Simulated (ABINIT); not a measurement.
Runs of ABINIT 10.8.3 (patched build) on GaGe3. It takes space group Fm-3m (No. 225, cubic). Conventional cell: a = 6.774 Å, b = 6.774 Å, c = 6.774 Å, α = 90.00°, β = 90.00°, γ = 90.00°. Ge (site symmetry m-3m) is surrounded by 8 Ge at 2.93 Å. Ge (site symmetry -43m) has 4 Ge at 2.93 Å and 4 Ga at 2.93 Å as nearest neighbours. Ga (site symmetry m-3m) has 8 Ge at 2.93 Å as nearest neighbours. The cell comes from a database or a generator and needn't be the stable form of this composition.

```csv
task,level,potentials or basis,cell,cutoff (eV),fine-grid cutoff,gap on the mesh (eV),pressure (GPa)
single point,PBEsol,PseudoDojo NC SR PBEsol v0.4.1 standard,"atoms moved at random, drawn with an rms of 0.05 Å",1088,-,none,-3.8
band structure,LDA,JTH PAW LDA v2.0,as given,599,1197.3 eV,none,(a)
single point,PBEsol,PseudoDojo NC SR PBEsol v0.4.1 standard,as given,1088,-,none,-3.9
band structure,PBEsol,PseudoDojo NC SR PBEsol v0.4.1 standard,as given,1088,-,none,-3.9
band structure,r2SCAN,JTH PAW PBE v2.0,as given,707,1306.15 eV,none,-2.3
```

Alike in all rows: no spin polarisation; k mesh 7 × 7 × 7; smearing fermi-dirac 0.05 eV.

Q: Estimate the missing entries.

A: (a) -5.9.

Caveats: the PAW data sets were made with another functional, which shifts forces and pressure a little (some runs).

A k mesh can miss the band edges, and the runs leave out spin-orbit coupling on Ga, Ge.

A gap of «none» marks a metal or a gap under the smearing width.

Runs at the PBE level aren't shown here.

Wall times with 4 atoms in the input: LDA band structure, 7.9 min; PBEsol band structure, 15 min; PBEsol single point (2 runs), 3.8 to 39 min each; r2SCAN band structure, 36 min. They ran on one thread of Arm Neoverse V1 or Arm Neoverse V2. Launch command: `abinit run.abi > log 2>&1`. Each time covers all that its run computed. The hosts were shared, so the times are rough.
